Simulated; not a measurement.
# Fe (P6_3/mmc): energies of magnetic orders, part 2 of 2

Aim: at the geometry relaxed with parallel moments, start Fe (P6_3/mmc) in several magnetic orders and compare their energies. Whether the element takes this structure at low temperature is a separate question.

DFT LDA, scalar-relativistic, plane waves, PAW. Earlier steps stand in the parts before.

## 8. Ferromagnetic, larger cell

This is Fe in the hcp structure; at room conditions it is bcc.

Contents of input.yaml:

```yaml
crystal:
  lattice:
    - [-1.2037699302, 2.0849906796, 3.8022954211]
    - [1.2037699302, -2.0849906796, 3.8022954211]
    - [1.2037699301, 2.0849906796, -3.8022954211]
  atoms:
    - { symbol: Fe, position: [0.4583333333, 0.125, 0.3333333333], spin: 2.5 }
    - { symbol: Fe, position: [0.5416666667, 0.875, 0.6666666667], spin: 2.5 }
    - { symbol: Fe, position: [0.9583333333, 0.625, 0.3333333333], spin: 2.5 }
    - { symbol: Fe, position: [1.0416666667, 1.375, 0.6666666667], spin: 2.5 }
basis:
  ecutwfc: 420
  ecutrho_ratio: 4
kpoints:
  mp_grid: { grid: [16, 16, 16] }
hamiltonian:
  xc: lda
scf:
  occupations: { method: gaussian, width: 0.05 }
  lower_state_search: "off"
output:
  forces: true
  stress: true
  eigenvalues: true
  populations: true
magnetization:
  spin_polarized: true
```

Launch:

```
dft run input.yaml --threads 1 --pin off --max-ram 2560MiB --backend cpu --events-out ev --progress --plain --runs-dir out
```

The program printed (excerpt; [...] marks lines left out):

```text
Warning: RAYON_NUM_THREADS=1 ignored (pool sized by the plan → 1); use --threads N
[...]
Pseudopotentials: kind: paw
Pseudopotential: Fe, paw, valence charge 16, recommended cutoff 420 eV (normal), Fe.paw
Functional definition: SPW92
[...]
Crystal: 4 atoms, lattice volume = 38.173 Å³
Basis set: ecut = 420 eV, 747 PW (Γ), FFT grids on a1+a3, a2+a3, a3
Bands: 45, of which v1, the nominal top of the filled ones, is band 32 counted from 1 (31 counted from 0)
Symmetry: 16 space group operations
Space group: P63/mmc (ITA 194), of the structure as read, at distance tolerance 3.4e-5 Å
Magnetic group: BNS 194.263 (UNI 1493), of the structure as read, at distance tolerance 3.4e-5 Å
k-points: 621 of 4096
[...]
Starting moments: Σ|m| = 10 μB on 4 of 4 sites
[...]
SCF iter   1: F=—  HF=-17679.203602 eV  |F-HF|=—  |Δ(HF+E_count)|=         —  Δρ=1.90e-1 (↑1.90e-1 ↓7.96e-2)  dr2=3.93e0  dr2_m=5.87e0  M=5.233 μB ∫|m|=5.306 μB  β_m=0.30  ethr=3.10e-3  ⟨swp⟩=5.6  Hψ=190331  notcnv=0  defer=109
[...]
WARN: the starting moments were not kept: the SCF closed with an absolute magnetisation of 4.1e-6 μB, where they sum to 10 μB in size (4 sites). That is at most 0.1 of that sum. Measured as dr2_m measures the in/out step, that magnetisation stands 8.3e-12 eV from none, at or under the [...]
Per-site moments (μB) at R_I (Å): [(1.0068638169527273e-6, 0.9714743128022857), (1.006863816665335e-6, 0.9714743128022857), (1.0068638169527275e-6, 0.9714743128022857), (1.0068638166653347e-6, 0.9714743128022857)]
Free energy (F): -17680.410300 eV
[...]
E sigma→0 (E₀):  -17680.407790 eV
Entropy (-TS):   -0.005020 eV (-1.255 meV/atom)
Fermi energy:    22.388991 eV
[...]
--- Forces (eV/Å), atoms counted from 1 ---
  atom   1  Fe     0.00000000    -0.01137701     0.00000000
  atom   2  Fe    -0.00000000     0.01137701     0.00000000
  atom   3  Fe     0.00000000    -0.01137701     0.00000000
  atom   4  Fe    -0.00000000     0.01137701     0.00000000
[...]
--- Stress (GPa, compression-positive) ---
       -0.133731      -0.000000       0.000000
       -0.000000      -0.063066       0.000000
        0.000000       0.000000       0.188622
  P = ⅓ Tr σ = -0.0027 GPa (-0.027 kbar)
--- Band table (eV; the first three rows and the last of 1242) ---
[...]
--- Löwdin populations: 4 sites ---
  site symbol       q [e]    m [muB]
     0     Fe     15.8248     0.0000
     1     Fe     15.8248     0.0000
     2     Fe     15.8248     0.0000
     3     Fe     15.8248     0.0000
  spilling = 0.010952 (of n_electrons = 64.000000)
```

It took 4.8 min on 1 thread of Arm Neoverse V2, shared host; peak memory 1.5 GiB.

This gives: volume 9.543 Å³/atom, pressure 0.00 GPa, no gap, no moment left.

## 9. Antiferromagnetic, propagation vector (0, 1/2, 1/2)

Edit input.yaml of step 8 so:

```diff
@@ -8,4 +8,4 @@
     - { symbol: Fe, position: [0.5416666667, 0.875, 0.6666666667], spin: 2.5 }
-    - { symbol: Fe, position: [0.9583333333, 0.625, 0.3333333333], spin: 2.5 }
-    - { symbol: Fe, position: [1.0416666667, 1.375, 0.6666666667], spin: 2.5 }
+    - { symbol: Fe, position: [0.9583333333, 0.625, 0.3333333333], spin: -2.5 }
+    - { symbol: Fe, position: [1.0416666667, 1.375, 0.6666666667], spin: -2.5 }
 basis:
```

Launch:

```
dft run input.yaml --threads 1 --pin off --max-ram 2560MiB --backend cpu --events-out ev --progress --plain --runs-dir out
```

The program printed (excerpt; [...] marks lines left out):

```text
Warning: RAYON_NUM_THREADS=1 ignored (pool sized by the plan → 1); use --threads N
[...]
[... 3 set-up lines as earlier in the session ...]
[...]
Crystal: 4 atoms, lattice volume = 38.173 Å³
Basis set: ecut = 420 eV, 747 PW (Γ), FFT grids on a1+a3, a2+a3, a3
Bands: 45, of which v1, the nominal top of the filled ones, is band 32 counted from 1 (31 counted from 0)
Symmetry: 4 space group operations
Space group: C2/m (ITA 12), of the structure as read, at distance tolerance 3.4e-5 Å
Magnetic group: BNS 12.63 (UNI 70), of the structure as read, at distance tolerance 3.4e-5 Å
k-points: 1098 of 4096
[...]
Starting moments: Σ|m| = 10 μB on 4 of 4 sites
Starting magnetic order: antiferromagnet; a translation exchanges its spin sublattices: spin-degenerate at every k-point
[...]
WARN: the starting moments were not kept: the SCF closed with an absolute magnetisation of 2.3e-5 μB, where they sum to 10 μB in size (4 sites). That is at most 0.1 of that sum. Measured as dr2_m measures the in/out step, that magnetisation stands 2.3e-10 eV from none, at or under the [...]
Per-site moments (μB) at R_I (Å): [(-5.59676229546863e-6, 0.9714743128022857), (-5.59676229513257e-6, 0.9714743128022857), (5.59676229546863e-6, 0.9714743128022857), (5.5967622951325705e-6, 0.9714743128022857)]
Free energy (F): -17680.410300 eV
[...]
E sigma→0 (E₀):  -17680.407790 eV
Entropy (-TS):   -0.005020 eV (-1.255 meV/atom)
Fermi energy:    22.389006 eV
[...]
--- Forces (eV/Å), atoms counted from 1 ---
  atom   1  Fe     0.00000000    -0.01137704     0.00000673
  atom   2  Fe    -0.00000000     0.01137704    -0.00000673
  atom   3  Fe     0.00000000    -0.01137704     0.00000673
  atom   4  Fe    -0.00000000     0.01137704    -0.00000673
[...]
--- Stress (GPa, compression-positive) ---
       -0.133885      -0.000000      -0.000000
       -0.000000      -0.063179       0.000009
       -0.000000       0.000009       0.188481
  P = ⅓ Tr σ = -0.0029 GPa (-0.029 kbar)
--- Band table (eV; the first three rows and the last of 2196) ---
[...]
--- Löwdin populations: 4 sites ---
  site symbol       q [e]    m [muB]
     0     Fe     15.8248    -0.0000
     1     Fe     15.8248    -0.0000
     2     Fe     15.8248     0.0000
     3     Fe     15.8248     0.0000
  spilling = 0.010952 (of n_electrons = 64.000000)
```

Run time: 4.7 min. Hardware: 1 thread of Arm Neoverse V2, shared host; peak memory 1.9 GiB.

Read off: volume 9.543 Å³/atom, pressure 0.00 GPa, no gap, no moment left.

In this order, neighbours among magnetic atoms: 5 of 12 parallel, 3 of 6 parallel (shell by shell, nearest first).

## 10. No spin polarisation

Contents of input.yaml:

```yaml
crystal:
  lattice:
    - [2.4075398603, 0.0, 0.0]
    - [-1.2037699302, 2.0849906796, 0.0]
    - [0.0, 0.0, 3.8022954211]
  atoms:
    - { symbol: Fe, position: [0.3333333333, 0.6666666667, 0.25] }
    - { symbol: Fe, position: [0.6666666667, 0.3333333333, 0.75] }
basis:
  ecutwfc: 420
  ecutrho_ratio: 4
kpoints:
  mp_grid: { grid: [20, 20, 12] }
hamiltonian:
  xc: lda
scf:
  occupations: { method: gaussian, width: 0.05 }
output:
  forces: true
  stress: true
  eigenvalues: true
```

Launch:

```
dft run input.yaml --threads 1 --pin off --max-ram 2560MiB --backend cpu --events-out ev --progress --plain --runs-dir out
```

The program printed (excerpt; [...] marks lines left out):

```text
Warning: RAYON_NUM_THREADS=1 ignored (pool sized by the plan → 1); use --threads N
[...]
[... 3 set-up lines as earlier in the session ...]
[...]
Crystal: 2 atoms, lattice volume = 19.086 Å³
Basis set: ecut = 420 eV, 379 PW (Γ)
Bands: 20, of which v1, the nominal top of the filled ones, is band 16 counted from 1 (15 counted from 0)
Symmetry: 24 space group operations
Space group: P63/mmc (ITA 194), of the structure as read, at distance tolerance 2.7e-5 Å
k-points: 308 of 4800
[...]
SCF iter   1: F=—  HF=-8840.212223 eV  |F-HF|=—  |Δ(HF+E_count)|=         —  Δρ=2.18e-2  dr2=4.23e-2  ethr=1.77e-3  ⟨swp⟩=4.8  Hψ=23914  notcnv=0
[...]
SCF iter   6: F=-8840.203581 eV  HF=-8840.203581 eV  |F-HF|=1.34e-8  |Δ(HF+E_count)|=   4.13e-8  Δρ=1.27e-5  dr2=1.21e-8  ethr=3.13e-10  ⟨swp⟩=6.8  Hψ=28899  notcnv=0
[...]
SCF converged after 6 iterations
Free energy (F): -8840.203581 eV
[...]
E sigma→0 (E₀):  -8840.202325 eV
Entropy (-TS):   -0.002513 eV (-1.256 meV/atom)
Fermi energy:    22.414715 eV
[...]
--- Forces (eV/Å), atoms counted from 1 ---
  atom   1  Fe     0.00000000     0.00000000     0.00000000
  atom   2  Fe    -0.00000000    -0.00000000     0.00000000
[...]
--- Stress (GPa, compression-positive) ---
       -0.001455       0.000000       0.000000
        0.000000      -0.001455       0.000000
        0.000000       0.000000      -0.002348
  P = ⅓ Tr σ = -0.0018 GPa (-0.018 kbar)
--- Band table (eV; the first three rows and the last of 308) ---
  k-point 0: bands = ["-64.2140", "-64.0296", "-31.0226", "-30.3300", "-30.3300", "-30.2070", "-30.2070", "-30.1850", "13.0339", "16.9864", "20.5379", "20.5379", "20.6926", "21.0633", "21.0633", "21.4471", "21.4471", "22.9675", "23.1963", "23.1963"]
[...]
```

Wall time 5.1 s (1 thread of Arm Neoverse V2, shared host); peak memory 0.36 GiB.

In short: volume 9.543 Å³/atom, pressure 0.00 GPa, no gap.

## 11. Comparison

Orders of one name are numbered as they were run above.

```tsv
order	above the lowest (meV/atom)	largest moment (μB)	pressure (GPa)	gap on the mesh (eV)	order kept
ferromagnetic	0.0	0.00	0.0	0.00	no
antiferromagnetic, in the cell as typed	0.0	0.00	0.0	0.00	no
antiferromagnetic, propagation vector (0, 0, 1/2)	0.0	0.00	0.0	0.00	no
antiferromagnetic, propagation vector (0, 1/2, 0) (1)	0.0	0.00	0.0	0.00	no
antiferromagnetic, propagation vector (0, 1/2, 0) (2)	0.0	0.00	0.0	0.00	no
antiferromagnetic, propagation vector (0, 1/2, 1/2)	0.0	0.00	0.0	0.00	no
no spin polarisation	0.0	0.00	0.0	0.00	yes
```

The first row is the run of the earlier session that started with parallel moments (-4420.1012 eV/atom). A larger cell is measured against the parallel state in that same cell where that was run, so that mesh errors cancel.

The work goes on in this order: no spin polarisation, the lowest.

## 12. Seeking zero pressure in the chosen order

Edit input.yaml of step 10 so:

```diff
@@ -12,3 +12,3 @@
 kpoints:
-  mp_grid: { grid: [20, 20, 12] }
+  mp_grid: { grid: [22, 22, 12] }
 hamiltonian:
@@ -21 +21,5 @@
   eigenvalues: true
+relax:
+  f_tol: 0.01
+  max_steps: 30
+  cell: { stress_tol: 0.05 }
```

Launch:

```
dft run input.yaml --threads 1 --pin off --max-ram 2560MiB --backend cpu --events-out ev --progress --plain --runs-dir out
```

The program printed (excerpt; [...] marks lines left out):

```text
Warning: RAYON_NUM_THREADS=1 ignored (pool sized by the plan → 1); use --threads N
[...]
[... 3 set-up lines as earlier in the session ...]
[...]
Crystal: 2 atoms, lattice volume = 19.086 Å³
Basis set: ecut = 420 eV, 379 PW (Γ)
Bands: 20, of which v1, the nominal top of the filled ones, is band 16 counted from 1 (15 counted from 0)
[... 2 set-up lines as earlier in the session ...]
k-points: 364 of 5808
[...]
SCF iter   1: F=—  HF=-8840.213709 eV  |F-HF|=—  |Δ(HF+E_count)|=         —  Δρ=2.15e-2  dr2=4.07e-2  ethr=1.77e-3  ⟨swp⟩=4.7  Hψ=28267  notcnv=0
[...]
--- Stress (GPa, compression-positive) ---
       -0.006022      -0.000000       0.000000
       -0.000000      -0.006022       0.000000
        0.000000       0.000000       0.000253
  P = ⅓ Tr σ = -0.0039 GPa (-0.039 kbar)
--- Band table (eV; the first three rows and the last of 364) ---
  k-point 0: bands = ["-64.2083", "-64.0246", "-31.0200", "-30.3212", "-30.3212", "-30.1989", "-30.1989", "-30.1843", "13.0359", "16.9904", "20.5465", "20.5465", "20.6873", "21.0699", "21.0699", "21.4561", "21.4561", "22.9503", "23.1987", "23.1987"]
[...]
--- Relaxed structure (3 steps of the walk, 3 accepted, 1 SCFs on fresh bases) ---
  F+E_penalty+E_count = -8840.20539026 eV   max|allowed force component| = 2.313e-17 eV/Å   (the final SCF, on the basis selected at the relaxed cell)
  cell:  # Å, volume = 19.0845 Å³
    - [2.4064184729845604, 2.8854079186887803e-11, 0.0]
    - [-1.2032092365172684, 2.084019529726359, 0.0]
    - [0.0, 0.0, 3.8054675020139044]
  atoms:
    - { symbol: Fe, position: [0.3333333333333333, 0.6666666666666666, 0.25] }
    - { symbol: Fe, position: [0.6666666666666665, 0.33333333333333337, 0.75] }
```

Wall time 27 s (1 thread of Arm Neoverse V2, shared host); peak memory 0.41 GiB.

Step by step:

```tsv
step	energy from step 1 (meV/atom)	largest force component (eV/Å)	pressure (GPa)	volume (Å³/atom)
1	0.0	0.000	-0.03	9.543
2	0.0	0.000	0.00	9.542
3	0.0	0.000	0.00	9.542
4	0.0	0.000	0.00	9.542
```

Step 1 is the start. Step 4 repeats the geometry before it on a plane-wave basis chosen anew for the final cell, which leaves the energy as it was.

This gives: volume 9.542 Å³/atom, pressure 0.00 GPa, a metal on this mesh.

## 13. Outcome

What follows sums up all 2 parts.

```
                  quantity                     value
              orders tried                         7
                    lowest      no spin polarisation
      largest moment there                   0.00 μB
volume in the chosen order  9.54 Å³/atom at 0.00 GPa
```

What this shows: Of the orders that kept their pattern, the lowest is: no spin polarisation. Where the order wasn't kept, moments died or turned during the run, so that row belongs to another state than the one started. Only these orders were tried, at zero temperature; the one found in experiment may not be among them. A run loses the moments it was seeded with; other starts can end magnetic.
